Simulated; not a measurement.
Runs of the program on NbTe. The structure is hexagonal, space group P-6m2 (No. 187). Conventional cell: a = 3.703 Å, b = 3.703 Å, c = 3.694 Å, α = 90.00°, β = 90.00°, γ = 120.00°. Te (site symmetry -6m2) is surrounded by 6 Nb at 2.83 Å. Nb (site symmetry -6m2) has 6 Te at 2.83 Å as nearest neighbours. The cell comes from a database or a generator and needn't be the stable form of this composition.

```csv
task,level,cell,k mesh,smearing,atoms under strain,gap on the mesh (eV),pressure (GPa),relaxed volume (Å³/atom)
relaxation of cell and atoms,BLYP+D3(BJ),relaxed,8 × 8 × 7,fermi-dirac 0.05 eV,-,none,0.0,21.02
relaxation of cell and atoms,RPBE+D3(BJ),relaxed,8 × 8 × 7,fermi-dirac 0.05 eV,-,none,0.0,16.62
single point,PBE,as given,8 × 8 × 7,gaussian 0.03 eV,-,none,-0.6,-
relaxation of cell and atoms,PBEsol+D3(BJ),relaxed,8 × 8 × 7,fermi-dirac 0.05 eV,-,none,0.0,20.15
single point,PBE,as given,8 × 8 × 7,gaussian 0.029 eV,-,none,-0.6,-
relaxation of cell and atoms,RPBE+D4,relaxed,8 × 8 × 7,fermi-dirac 0.05 eV,-,none,0.0,20.99
relaxation of cell and atoms,revPBE+D4,relaxed,8 × 8 × 7,fermi-dirac 0.05 eV,-,none,0.0,21.07
relaxation of cell and atoms,BLYP+D4,relaxed,8 × 8 × 7,fermi-dirac 0.05 eV,-,none,0.0,21.93
elastic constants,PBEsol,as given,6 × 6 × 5,fermi-dirac 0.05 eV,relaxed,none,(b),-
phonons,PBEsol,as given,6 × 6 × 5,fermi-dirac 0.05 eV,-,none,-,-
relaxation of cell and atoms,PBEsol+D4,relaxed,8 × 8 × 7,fermi-dirac 0.05 eV,-,none,0.0,(c)
relaxation of cell and atoms,revPBE+D3(BJ),relaxed,8 × 8 × 7,fermi-dirac 0.05 eV,-,none,0.0,(a)
```

Alike in all rows: potentials or basis built-in PAW; no spin polarisation; cutoff (eV) 420.

Task: Estimate the missing entries.

Result: (a) 20.41; (b) -5.1; (c) 20.63.

Caveats: the PAW data sets come from PBE, with cores solved anew for the run's functional, which leaves a small shift of forces and pressure (some runs); the plane-wave basis is chosen anew once the cell has moved, so the energies of steps on either side of that aren't comparable (some runs); pairwise dispersion overbinds metals, which lowers pressure and volume (some runs); the volume moved by over 15 % (some runs); the cell is more than 3 GPa from zero pressure, which shifts response properties (some runs); elastic constants of metals need much finer meshes, so these are rough (some runs).

A k mesh can miss the band edges, and the runs leave out spin-orbit coupling on Nb, Te.

A gap of «none» marks a metal or a gap under the smearing width.

Time and hardware: 12 timed runs behind this took 1.3 to 27 s of wall time each (median 9.3 s), on 2 threads of Arm Neoverse V2. For example: PBE single point (2 runs, 2 atoms), 1.3 s each; PBEsol phonon run, 7.2 s; BLYP+D3(BJ) cell relaxation (2 atoms), 9.2 s; PBEsol+D3(BJ) cell relaxation (2 atoms), 9.6 s; RPBE+D4 cell relaxation (2 atoms), 9.6 s; PBEsol elastic-constant run (2 atoms), 27 s. Launch command: `dft run input.yaml --threads 2 --pin off --max-ram 5632MiB --backend cpu --events-out ev --progress --plain --runs-dir out`. Each time covers all that its run computed. The hosts were shared, so the times are rough. The program was a development build.
